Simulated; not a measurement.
# InSe: guest atoms put in

This session takes InSe and sets out to relax the crystal and test it as a host for Na.

The COD entry's cell or inner coordinates are ideal or old and differ from later refinements, so a difference from it is no clean test against experiment.

Program: an electronic-structure code. Level of theory: DFT PBE+D3(BJ), scalar-relativistic, plane waves, PAW. These are calculated values, not measurements.

3 further runs of the same task are left out: 3 set aside as unsound or not needed.

**Experimental background.**

From “High Broad‐Band Photoresponsivity of Mechanically Formed InSe–Graphene van der Waals Heterostructures”, 2015, pmc:4768130, for a bulk crystal of InSe: lattice constant a 4.002 Å; lattice constant c 24.961 Å.

The runs below are set against these values where they give the same quantity.

### Step 1. The structure to begin with

Symmetry: R3m, No. 160, trigonal system. The conventional cell has a = 4.000 Å, b = 4.000 Å, c = 25.320 Å, α = 90.00°, β = 90.00°, γ = 120.00°. Around In (site symmetry 3m) lie 3 Se at 2.64 Å and 1 In at 2.82 Å. In (site symmetry 3m) has 3 Se at 2.63 Å and 1 In at 2.82 Å as nearest neighbours. Se (site symmetry 3m) has 3 In at 2.64 Å as nearest neighbours. Se (site symmetry 3m) is surrounded by 3 In at 2.63 Å.

As a file:

```cif
data_structure
_symmetry_space_group_name_H-M 'P 1'
_symmetry_Int_Tables_number 1
_cell_length_a 8.7503
_cell_length_b 8.7503
_cell_length_c 8.7503
_cell_angle_alpha 26.425
_cell_angle_beta 26.425
_cell_angle_gamma 26.425
_cell_volume 116.95
loop_
_atom_site_label
_atom_site_type_symbol
_atom_site_fract_x
_atom_site_fract_y
_atom_site_fract_z
_atom_site_occupancy
In1 In 0.00000 0.00000 0.00000 1
In2 In 0.11140 0.11140 0.11140 1
Se1 Se 0.61650 0.61650 0.61650 1
Se2 Se 0.82810 0.82810 0.82810 1
```

The structure comes from the Crystallography Open Database.

### Step 2. Probe: one point at the start

Input file input.yaml:

```yaml
crystal:
  lattice:
    - [2.0, 1.1547005384, 8.44]
    - [-2.0, 1.1547005384, 8.44]
    - [0.0, -2.3094010768, 8.44]
  atoms:
    - { symbol: In, position: [0.0, 0.0, 0.0] }
    - { symbol: In, position: [0.1114, 0.1114, 0.1114] }
    - { symbol: Se, position: [0.6165, 0.6165, 0.6165] }
    - { symbol: Se, position: [0.8281, 0.8281, 0.8281] }
basis:
  ecutwfc: 420
kpoints:
  mp_grid: { grid: [6, 6, 6] }
hamiltonian:
  xc: pbe
  dispersion: d3bj
scf:
  occupations: { method: gaussian, width: 0.1 }
output:
  forces: true
  stress: true
  eigenvalues: true
```

Command:

```console
$ dft run input.yaml --threads 2 --pin off --max-ram 5120MiB --backend cpu --events-out ev --progress --plain --runs-dir out
```

Output, shortened:

```text
[...]
SCF converged after 7 iterations
Free energy (F): -22137.060046 eV
[...]
E sigma→0 (E₀):  -22137.060044 eV
Entropy (-TS):   -0.000004 eV (-0.001 meV/atom)
Fermi energy:    7.501514 eV
[...]
--- Forces (eV/Å), atoms counted from 1 ---
  atom   1  In     0.00000000    -0.00000000     0.35675345
  atom   2  In     0.00000000     0.00000000    -0.36917553
  atom   3  Se     0.00000000     0.00000000    -0.26029536
  atom   4  Se     0.00000000    -0.00000000     0.27272707
[...]
--- Stress (GPa, compression-positive) ---
        1.443707       0.000000       0.000000
        0.000000       1.443707      -0.000000
        0.000000      -0.000000       0.067820
  P = ⅓ Tr σ = 0.9851 GPa (9.851 kbar)
--- Band table (eV; the first three rows and the last of 32) ---
[...]
```

Run time: 8.9 s. Hardware: 2 threads of Arm Neoverse N1, shared host; peak memory 0.39 GiB.

From the probe: pressure 1.0 GPa, largest force 0.37 eV/Å, gap on this mesh 0.44 eV. By this gap the next run takes a mesh of 12×12×12 and a smearing of 0.02 eV.

(Continued in part 2 of 4.)
